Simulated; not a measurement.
# KZnF3: a K vacancy

Aim: put a K vacancy into a supercell of KZnF3, relax it, and see where its spin, its levels and any extra charge sit.

Computed with an electronic-structure code (DFT PBE, scalar-relativistic, plane waves, PAW, unless a step's input says otherwise).

## (1) Starting point

Symmetry: Pm-3m, No. 221, cubic system. The conventional cell has a = 4.050 Å, b = 4.050 Å, c = 4.050 Å, α = 90.00°, β = 90.00°, γ = 90.00°. K (site symmetry m-3m) has 12 F at 2.86 Å as nearest neighbours. Zn (site symmetry m-3m) is surrounded by 6 F at 2.02 Å. Around F (site symmetry 4/mmm) lie 2 Zn at 2.02 to 2.03 Å and 4 K at 2.86 Å.

Structure file:

```
K Zn F
1.0
     8.10000    0.00000    0.00000
     0.00000    8.10000    0.00000
     0.00000    0.00000    8.10000
K Zn F
8 8 24
Direct
  0.00000 0.00000 0.00000
  0.00000 0.00000 0.50000
  0.00000 0.50000 0.00000
  0.00000 0.50000 0.50000
  0.50000 0.00000 0.00000
  0.50000 0.00000 0.50000
  0.50000 0.50000 0.00000
  0.50000 0.50000 0.50000
  0.25000 0.25000 0.25000
  0.25000 0.25000 0.75000
  0.25000 0.75000 0.25000
  0.25000 0.75000 0.75000
  0.75000 0.25000 0.25000
  0.75000 0.25000 0.75000
  0.75000 0.75000 0.25000
  0.75000 0.75000 0.75000
  0.25000 0.25000 0.00000
  0.25000 0.25000 0.50000
  0.25000 0.75000 0.00000
  0.25000 0.75000 0.50000
  0.75000 0.25000 0.00000
  0.75000 0.25000 0.50000
  0.75000 0.75000 0.00000
  0.75000 0.75000 0.50000
  0.00000 0.25000 0.25000
  0.00000 0.25000 0.75000
  0.00000 0.75000 0.25000
  0.00000 0.75000 0.75000
  0.50000 0.25000 0.25000
  0.50000 0.25000 0.75000
  0.50000 0.75000 0.25000
  0.50000 0.75000 0.75000
  0.25000 0.00000 0.25000
  0.25000 0.00000 0.75000
  0.25000 0.50000 0.25000
  0.25000 0.50000 0.75000
  0.75000 0.00000 0.25000
  0.75000 0.00000 0.75000
  0.75000 0.50000 0.25000
  0.75000 0.50000 0.75000
```

The runs take a perfect supercell of 40 atoms; the defect goes to fractional position (0.000, 0.000, 0.000).

## (2) The perfect supercell

File input.yaml:

```yaml
crystal:
  lattice:
    - [8.1, 0.0, 0.0]
    - [0.0, 8.1, 0.0]
    - [0.0, 0.0, 8.1]
  atoms:
    - { symbol: K, position: [0.0, 0.0, 0.0] }
    - { symbol: K, position: [0.0, 0.0, 0.5] }
    - { symbol: K, position: [0.0, 0.5, 0.0] }
    - { symbol: K, position: [0.0, 0.5, 0.5] }
    - { symbol: K, position: [0.5, 0.0, 0.0] }
    - { symbol: K, position: [0.5, 0.0, 0.5] }
    - { symbol: K, position: [0.5, 0.5, 0.0] }
    - { symbol: K, position: [0.5, 0.5, 0.5] }
    - { symbol: Zn, position: [0.25, 0.25, 0.25] }
    - { symbol: Zn, position: [0.25, 0.25, 0.75] }
    - { symbol: Zn, position: [0.25, 0.75, 0.25] }
    - { symbol: Zn, position: [0.25, 0.75, 0.75] }
    - { symbol: Zn, position: [0.75, 0.25, 0.25] }
    - { symbol: Zn, position: [0.75, 0.25, 0.75] }
    - { symbol: Zn, position: [0.75, 0.75, 0.25] }
    - { symbol: Zn, position: [0.75, 0.75, 0.75] }
    - { symbol: F, position: [0.25, 0.25, 0.0] }
    - { symbol: F, position: [0.25, 0.25, 0.5] }
    - { symbol: F, position: [0.25, 0.75, 0.0] }
    - { symbol: F, position: [0.25, 0.75, 0.5] }
    - { symbol: F, position: [0.75, 0.25, 0.0] }
    - { symbol: F, position: [0.75, 0.25, 0.5] }
    - { symbol: F, position: [0.75, 0.75, 0.0] }
    - { symbol: F, position: [0.75, 0.75, 0.5] }
    - { symbol: F, position: [0.0, 0.25, 0.25] }
    - { symbol: F, position: [0.0, 0.25, 0.75] }
    - { symbol: F, position: [0.0, 0.75, 0.25] }
    - { symbol: F, position: [0.0, 0.75, 0.75] }
    - { symbol: F, position: [0.5, 0.25, 0.25] }
    - { symbol: F, position: [0.5, 0.25, 0.75] }
    - { symbol: F, position: [0.5, 0.75, 0.25] }
    - { symbol: F, position: [0.5, 0.75, 0.75] }
    - { symbol: F, position: [0.25, 0.0, 0.25] }
    - { symbol: F, position: [0.25, 0.0, 0.75] }
    - { symbol: F, position: [0.25, 0.5, 0.25] }
    - { symbol: F, position: [0.25, 0.5, 0.75] }
    - { symbol: F, position: [0.75, 0.0, 0.25] }
    - { symbol: F, position: [0.75, 0.0, 0.75] }
    - { symbol: F, position: [0.75, 0.5, 0.25] }
    - { symbol: F, position: [0.75, 0.5, 0.75] }
basis:
  ecutwfc: 420
  fft_grid_basis: typed
kpoints:
  mp_grid: { grid: [2, 2, 2] }
hamiltonian:
  xc: pbe
scf:
  occupations: { method: gaussian, width: 0.05 }
output:
  forces: true
  stress: false
  eigenvalues: true
  bader: false
  write_density: true
  volumetric_format: npy
```

Command:

```sh
dft run input.yaml --threads 4 --pin off --max-ram 10240MiB --backend cpu --events-out ev --progress --plain --runs-dir out
```

Log (excerpt; [...] marks lines left out):

```text
Warning: RAYON_NUM_THREADS=4 ignored (pool sized by the plan → 4); use --threads N
[...]
Pseudopotentials: kind: paw
Pseudopotential: K, paw, valence charge 9, recommended cutoff 420 eV (normal), K.paw
Pseudopotential: Zn, paw, valence charge 12, recommended cutoff 420 eV (normal), Zn.paw
Pseudopotential: F, paw, valence charge 7, recommended cutoff 420 eV (normal), F.paw
Functional definition: PBE
[...]
Crystal: 40 atoms, lattice volume = 531.441 Å³
Basis set: ecut = 420 eV, 10395 PW (Γ), exchange–correlation on 120×120×120 points (8 copies of the dense FFT grid, shifted against one another)
Bands: 208, of which v1, the nominal top of the filled ones, is band 168 counted from 1 (167 counted from 0)
[...]
SCF iter   6: F=-58290.058507 eV  HF=-58290.058507 eV  |F-HF|=4.44e-8  |Δ(HF+E_count)|=   2.68e-6  Δρ=3.39e-6  dr2=3.82e-8  ethr=2.98e-11  ⟨swp⟩=8.5  Hψ=3694  notcnv=0
[...]
SCF converged after 6 iterations
Free energy (F): -58290.058507 eV
[...]
E sigma→0 (E₀):  -58290.058507 eV
Fermi energy:    6.152321 eV
[...]
--- Forces (eV/Å), atoms counted from 1 ---
  atom   1  K     -0.00000000    -0.00000000     0.00000000
  atom   2  K     -0.00000000    -0.00000000     0.00000000
  atom   3  K     -0.00000000    -0.00000000     0.00000000
  atom   4  K     -0.00000000    -0.00000000     0.00000000
  atom   5  K     -0.00000000    -0.00000000    -0.00000000
  atom   6  K     -0.00000000    -0.00000000    -0.00000000
  atom   7  K     -0.00000000    -0.00000000     0.00000000
  atom   8  K     -0.00000000    -0.00000000    -0.00000000
[...]
--- Band table (eV) ---
[...]
```

Run time: 5.6 s. Hardware: 4 threads of Arm Neoverse V2, shared host; peak memory 2.1 GiB.

## (3) Relaxing the defect cell

Atoms within 3.2 Å of the site are nudged at random by about 0.03 Å and given small starting moments, so that symmetry and spin can break.

File input.yaml:

```yaml
crystal:
  lattice:
    - [8.1, 0.0, 0.0]
    - [0.0, 8.1, 0.0]
    - [0.0, 0.0, 8.1]
  atoms:
    - { symbol: K, position: [0.0, 0.0, 0.5] }
    - { symbol: K, position: [0.0, 0.5, 0.0] }
    - { symbol: K, position: [0.0, 0.5, 0.5] }
    - { symbol: K, position: [0.5, 0.0, 0.0] }
    - { symbol: K, position: [0.5, 0.0, 0.5] }
    - { symbol: K, position: [0.5, 0.5, 0.0] }
    - { symbol: K, position: [0.5, 0.5, 0.5] }
    - { symbol: Zn, position: [0.25, 0.25, 0.25] }
    - { symbol: Zn, position: [0.25, 0.25, 0.75] }
    - { symbol: Zn, position: [0.25, 0.75, 0.25] }
    - { symbol: Zn, position: [0.25, 0.75, 0.75] }
    - { symbol: Zn, position: [0.75, 0.25, 0.25] }
    - { symbol: Zn, position: [0.75, 0.25, 0.75] }
    - { symbol: Zn, position: [0.75, 0.75, 0.25] }
    - { symbol: Zn, position: [0.75, 0.75, 0.75] }
    - { symbol: F, position: [0.2512736719, 0.2436618768, -0.0020471216], spin: 0.5 }
    - { symbol: F, position: [0.25, 0.25, 0.5] }
    - { symbol: F, position: [0.2553386749, 0.7519845641, 0.0052525352], spin: 0.5 }
    - { symbol: F, position: [0.25, 0.75, 0.5] }
    - { symbol: F, position: [0.7517503259, 0.2502572627, -0.0060574085], spin: 0.5 }
    - { symbol: F, position: [0.75, 0.25, 0.5] }
    - { symbol: F, position: [0.7453861418, 0.7512437027, -0.0054794349], spin: 0.5 }
    - { symbol: F, position: [0.75, 0.75, 0.5] }
    - { symbol: F, position: [-0.0007811141, 0.2480944265, 0.2500075521], spin: 0.5 }
    - { symbol: F, position: [0.0007321609, 0.2519305541, 0.7527416296], spin: 0.5 }
    - { symbol: F, position: [0.0008585057, 0.7563608328, 0.2562374391], spin: 0.5 }
    - { symbol: F, position: [0.0005882134, 0.7472190879, 0.7472179883], spin: 0.5 }
    - { symbol: F, position: [0.5, 0.25, 0.25] }
    - { symbol: F, position: [0.5, 0.25, 0.75] }
    - { symbol: F, position: [0.5, 0.75, 0.25] }
    - { symbol: F, position: [0.5, 0.75, 0.75] }
    - { symbol: F, position: [0.2545864377, 0.0001949108, 0.2476583538], spin: 0.5 }
    - { symbol: F, position: [0.253704769, -0.001605088, 0.7489886895], spin: 0.5 }
    - { symbol: F, position: [0.25, 0.5, 0.25] }
    - { symbol: F, position: [0.25, 0.5, 0.75] }
    - { symbol: F, position: [0.753084212, -0.0005125092, 0.2536013885], spin: 0.5 }
    - { symbol: F, position: [0.7453587489, -0.0063286044, 0.748995772], spin: 0.5 }
    - { symbol: F, position: [0.75, 0.5, 0.25] }
    - { symbol: F, position: [0.75, 0.5, 0.75] }
magnetization:
  spin_polarized: true
basis:
  ecutwfc: 420
  fft_grid_basis: typed
kpoints:
  mp_grid: { grid: [2, 2, 2] }
hamiltonian:
  xc: pbe
scf:
  occupations: { method: gaussian, width: 0.05 }
output:
  forces: true
  stress: false
  eigenvalues: false
  bader: false
  write_density: false
  volumetric_format: npy
  populations: true
relax:
  adjacent_minimum: "off"
  max_steps: 30
  f_tol: 0.05
```

Command:

```sh
dft run input.yaml --threads 4 --pin off --max-ram 10240MiB --backend cpu --events-out ev --progress --plain --runs-dir out
```

Log (excerpt; [...] marks lines left out):

```text
settings of this run that can trade accuracy for cost: output.eigenvalues: false. Do not mix this run's numbers with those of runs without the same settings; the input reference describes each key
Warning: RAYON_NUM_THREADS=4 ignored (pool sized by the plan → 4); use --threads N
[...]
[... 2 set-up lines as earlier in the session ...]
[...]
    30      F      7.7098     0.0280
    31      F      7.7106     0.0262
    32      F      7.7106     0.0263
    33      F      7.7097     0.0282
    34      F      7.7097     0.0282
    35      F      7.7103     0.0268
    36      F      7.7105     0.0263
    37      F      7.7093     0.0288
    38      F      7.7096     0.0281
  spilling = 0.004432 (of n_electrons = 327.000000)
settings of this run that can trade accuracy for cost: output.eigenvalues: false. Do not mix this run's numbers with those of runs without the same settings; the input reference describes each key
```

Wall time 2.6 min (4 threads of Arm Neoverse V2, shared host); peak memory 2.9 GiB.

| step | energy from step 1 (eV) | largest force component (eV/Å) |
| --- | --- | --- |
| 1 | 0.000 | 0.575 |
| 2 | -0.259 | 0.391 |
| 3 | -0.341 | 0.029 |
| 4 | -0.341 | 0.029 |

(Continued in part 2 of 3.)
